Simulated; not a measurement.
**LuSe: stress in a strained cell**

Aim: deform LuSe (equal xx and yy strain of +2 %) and compute stress, forces and field gradients with LAPW, PAW and all-electron datasets made for the crystal.

Computed with an electronic-structure code (DFT PBEsol, scalar-relativistic, unless a step's input says otherwise).

## Step 1: The structure to begin with

The structure is cubic, space group Fm-3m (No. 225). The conventional cell has a = 5.576 Å, b = 5.576 Å, c = 5.576 Å, α = 90.00°, β = 90.00°, γ = 90.00°. Around Lu (site symmetry m-3m) lie 6 Se at 2.79 Å. Around Se (site symmetry m-3m) lie 6 Lu at 2.79 Å.

As a file:

```
Lu Se
1.0
     0.00000    2.78800    2.78800
     2.78800    0.00000    2.78800
     2.78800    2.78800    0.00000
Lu Se
1 1
Direct
  0.00000 0.00000 0.00000
  0.50000 0.50000 0.50000
```

Atoms are numbered in the order of the input: Lu1, Se2.

## Step 2: After the deformation

Space group Fm-3m before, I4/mmm after.

## Step 3: LAPW, all electrons

File input.yaml:

```yaml
crystal:
  lattice:
    - [0.0, 2.84376, 2.788]
    - [2.84376, 0.0, 2.788]
    - [2.84376, 2.84376, 0.0]
  atoms:
    - { symbol: Lu, position: [0.0, 0.0, 0.0] }
    - { symbol: Se, position: [0.5, 0.5, 0.5] }
kpoints:
  mp_grid: { grid: [9, 9, 9] }
  band_path:
    path:
      - [0.0, 0.0, 0.0]
      - [0.0, 0.5, 0.5]
      - [0.25, 0.75, 0.5]
      - [0.0, 0.5, 0.0]
      - [0.0, 0.0, 0.0]
      - [0.5, 0.5, 0.0]
      - [0.38005, 0.61995, 0.0]
      - [-0.38005, 0.38005, 0.0]
      - [0.0, 0.0, 0.0]
    npoints: 5
scf:
  occupations: { method: fermi_dirac, width: 0.02 }
hamiltonian:
  xc: pbesol
  pseudopotentials: { kind: all_electron, lapw: { basis_error: 0.001 } }
output:
  forces: true
  stress: true
  eigenvalues: true
```

Command:

```bash
> dft run input.yaml --threads 1 --pin off --max-ram 3072MiB --backend cpu --events-out ev --progress --plain --runs-dir out
```

Standard output, shortened:

```text
LAPW: plane waves up to 8.120 Å⁻¹, error target 1.0e-3 eV per atom; small_component_spin mean_spin; Se in spheres of 1.303 Å, 24 of its electrons in bands, Dirac shells []; Lu in spheres of 1.485 Å, 41 of its electrons in bands, Dirac shells []
[...]
Pseudopotentials: kind: all_electron
Pseudopotential: Lu, LAPW, valence charge 41, Koelling and Harmon's equation, gaussian nucleus
Pseudopotential: Se, LAPW, valence charge 24, Koelling and Harmon's equation, gaussian nucleus
Functional definition: PBEsol
[...]
Crystal: 2 atoms, lattice volume = 45.093 Å³
Basis set: ecut = 251.20805820847823 eV, 411 PW (Γ), exchange–correlation at level 2
Bands: 39, of which v1, the nominal top of the filled ones, is band 33 counted from 1 (32 counted from 0)
Symmetry: 16 space group operations
Space group: I4/mmm (ITA 139), of the structure as read, at distance tolerance 3.6e-5 Å
k-points: 75 of 729
[...]
SCF iter   1: F=—  HF=-462206.297466 eV  |F-HF|=—  |Δ(HF+E_count)|=         —  Δρ=2.02e-2  dr2=3.77e-1  ethr=5.79e-4  ⟨swp⟩=2.2  Hψ=17738  notcnv=0
[...]
the basis was enlarged: its passes take 102.0 KiB over the memory plan, 1 of 1 planned eigensolver slots
[...]
SCF iter   8: F=-462206.155181 eV  HF=-462206.155181 eV  |F-HF|=4.19e-9  |Δ(HF+E_count)|=   7.63e-8  Δρ=4.14e-6  dr2=5.27e-9  ethr=3.16e-10  ⟨swp⟩=3.0  Hψ=8921  notcnv=0
[...]
NSCF: frozen V_eff on 41 k-points
SCF converged after 8 iterations
Free energy (F): -462206.155181 eV
[...]
E sigma→0 (E₀):  -462206.154257 eV
Entropy (-TS):   -0.001848 eV (-0.924 meV/atom)
Fermi energy:    16.571066 eV
[...]
--- Forces (eV/Å), atoms counted from 1 ---
  atom   1  Lu     0.00000000     0.00000000     0.00000000
  atom   2  Se    -0.00000000     0.00000000    -0.00000000
[...]
--- Stress (GPa, compression-positive) ---
       -5.280045       0.000000       0.000000
        0.000000      -5.280045       0.000000
        0.000000       0.000000      -2.026243
  P = ⅓ Tr σ = -4.1954 GPa (-41.954 kbar)
--- Band table (eV; the first three rows and the last of 75) ---
[...]
```

Run time: 22 s. Hardware: 1 thread of Intel Xeon 6975P-C (Granite Rapids), shared host; peak memory 0.5 GiB.

Result: pressure -4.20 GPa; no gap.

## Step 4: PAW with frozen cores

File input.yaml:

```yaml
crystal:
  lattice:
    - [0.0, 2.84376, 2.788]
    - [2.84376, 0.0, 2.788]
    - [2.84376, 2.84376, 0.0]
  atoms:
    - { symbol: Lu, position: [0.0, 0.0, 0.0] }
    - { symbol: Se, position: [0.5, 0.5, 0.5] }
kpoints:
  mp_grid: { grid: [9, 9, 9] }
scf:
  occupations: { method: fermi_dirac, width: 0.02 }
hamiltonian:
  xc: pbesol
  pseudopotentials: { kind: paw }
output:
  forces: true
  stress: true
  eigenvalues: true
  efg: { contact_densities: true }
```

Command:

```bash
> dft run input.yaml --threads 1 --pin off --max-ram 3072MiB --backend cpu --events-out ev --progress --plain --runs-dir out
```

Standard output, shortened:

```text
Lu: output.efg is read without spin–orbit coupling, which moves field gradients at and beside such atoms by some per cent and up to a factor of two; PAW files take it under magnetization.noncollinear and magnetization.spin_orbit
[...]
Pseudopotentials: kind: paw
Pseudopotential: Lu, paw, valence charge 25, recommended cutoff 420 eV (normal)
Pseudopotential: Se, paw, valence charge 16, recommended cutoff 420 eV (normal)
[... 1 set-up line as earlier in the session ...]
[...]
Crystal: 2 atoms, lattice volume = 45.093 Å³
Basis set: ecut = 420 eV, 893 PW (Γ), exchange–correlation on 54×54×54 points (8 copies of the dense FFT grid, shifted against one another)
Bands: 25, of which v1, the nominal top of the filled ones, is band 21 counted from 1 (20 counted from 0)
[... 2 set-up lines as earlier in the session ...]
k-points: 75 of 729
[...]
Free energy (F): -20038.897673 eV
[...]
E sigma→0 (E₀):  -20038.896749 eV
Entropy (-TS):   -0.001849 eV (-0.924 meV/atom)
Fermi energy:    15.425754 eV
[...]
--- Forces (eV/Å), atoms counted from 1 ---
  atom   1  Lu     0.00000000     0.00000000     0.00000000
  atom   2  Se    -0.00000000     0.00000000    -0.00000000
[...]
--- Stress (GPa, compression-positive) ---
       -5.294950       0.000000       0.000000
        0.000000      -5.294950       0.000000
        0.000000       0.000000      -2.040828
  P = ⅓ Tr σ = -4.2102 GPa (-42.102 kbar)
--- PAW observables at the nuclei: V_zz in 10²¹ V/m², potentials from the cell's mean, atoms counted from 1 ---
  atom   1  Lu V_zz =    -4.194190   η = 0.0000   by run symmetry: allowed
            electrostatic potential = -13869.532558 V   contact ρ = 6955964.545997 e/Å³
  atom   2  Se V_zz =    -1.923282   η = 0.0000   by run symmetry: allowed
            electrostatic potential = -4715.537951 V   contact ρ = 262384.686221 e/Å³
--- Band table (eV; the first three rows and the last of 75) ---
[... band rows left out ...]
[...]
```

Wall time 4.4 s (1 thread of Intel Xeon 6975P-C (Granite Rapids), shared host); peak memory 0.51 GiB.

Read from it: pressure -4.21 GPa; no gap; Vzz Lu1 -4.19 (η = 0.00), Se2 -1.92 (η = 0.00) (10²¹ V/m²).

## Step 5: All-electron PAW on datasets made for the crystal

input.yaml, as its differences from that of step 4:

```diff
@@ -14,3 +14,3 @@
   xc: pbesol
-  pseudopotentials: { kind: paw }
+  pseudopotentials: { kind: all_electron, datasets: crystal }
 output:
```

Command:

```bash
> dft run input.yaml --threads 1 --pin off --max-ram 3072MiB --backend cpu --events-out ev --progress --plain --runs-dir out
```

Standard output, shortened:

```text
[...]
band count auto-derived: 27 (N_el = 41.0; filled up to band 21; 25 by the electrons, moments and atoms)
Lu: output.efg is read without spin–orbit coupling, which moves field gradients at and beside such atoms by some per cent and up to a factor of two; PAW files take it under magnetization.noncollinear and magnetization.spin_orbit
[...]
[... 1 set-up line as earlier in the session ...]
Pseudopotential: Lu, paw, valence charge 25, recommended cutoff 340 eV (normal), Koelling and Harmon's equation, gaussian nucleus
Pseudopotential: Se, paw, valence charge 16, recommended cutoff 340 eV (normal), Koelling and Harmon's equation, gaussian nucleus
[... 1 set-up line as earlier in the session ...]
[...]
Crystal: 2 atoms, lattice volume = 45.093 Å³
Basis set: ecut = 340 eV, 629 PW (Γ), exchange–correlation on 48×48×50 points (8 copies of the dense FFT grid, shifted against one another)
[...]
Fermi energy:    16.571016 eV
[...]
  The terms above E_closure are by the made datasets' own strengths, without shells solved beside the bands.
--- Forces (eV/Å), atoms counted from 1 ---
  atom   1  Lu     0.00000000     0.00000000    -0.00000000
  atom   2  Se    -0.00000000     0.00000000    -0.00000000
[...]
--- Stress (GPa, compression-positive) ---
       -5.283160       0.000000       0.000000
        0.000000      -5.283160       0.000000
        0.000000      -0.000000      -2.029731
  P = ⅓ Tr σ = -4.1987 GPa (-41.987 kbar)
--- PAW observables at the nuclei: V_zz in 10²¹ V/m², potentials from the cell's mean, atoms counted from 1 ---
  atom   1  Lu V_zz =    -4.478543   η = 0.0000   by run symmetry: allowed
            electrostatic potential = -13866.863097 V   contact ρ = 6952843.701484 e/Å³
  atom   2  Se V_zz =    -1.949289   η = 0.0000   by run symmetry: allowed
            electrostatic potential = -4713.872028 V   contact ρ = 262452.664901 e/Å³
--- Band table (eV; the first three rows and the last of 75) ---
[... band rows left out ...]
[...]
```

Run time: 16 s. Hardware: 1 thread of Intel Xeon 6975P-C (Granite Rapids), shared host; peak memory 0.76 GiB.

This run gives: pressure -4.20 GPa; no gap; Vzz Lu1 -4.48 (η = 0.00), Se2 -1.95 (η = 0.00) (10²¹ V/m²).

## Step 6: Side by side

Stress (GPa, compression positive):

```
          method     xx     yy     zz    yz    xz    xy
            LAPW  -5.28  -5.28  -2.03  0.00  0.00  0.00
             PAW  -5.29  -5.29  -2.04  0.00  0.00  0.00
crystal datasets  -5.28  -5.28  -2.03  0.00  0.00  0.00
```

```
          method  pressure (GPa)  Vzz Lu1 (10²¹ V/m²)  Vzz Se2 (10²¹ V/m²)  SCF cycles, all passes
            LAPW           -4.20                    –                    –                       8
             PAW           -4.21                -4.19                -1.92                       7
crystal datasets           -4.20                -4.48                -1.95                      11
```

## Step 7: What came out

| quantity | value |
| --- | --- |
| pressure | LAPW -4.20, PAW -4.21, crystal datasets -4.20 GPa |
| largest shear or deviatoric stress (LAPW) | 2.17 GPa |

What this shows: The largest part of the stress beyond the pressure is 2.17 GPa in size, in the zz component; the atoms are carried along and not relaxed. No run of the undeformed cell stands beside it, so the pressure holds what the given cell had before the change. PAW: stress within 0.01 GPa of LAPW. Crystal datasets: stress within 0.01 GPa of LAPW. Spin-orbit coupling is left out, though the cell holds Lu; in elements this heavy it can shift bands and gaps by tenths of an eV.
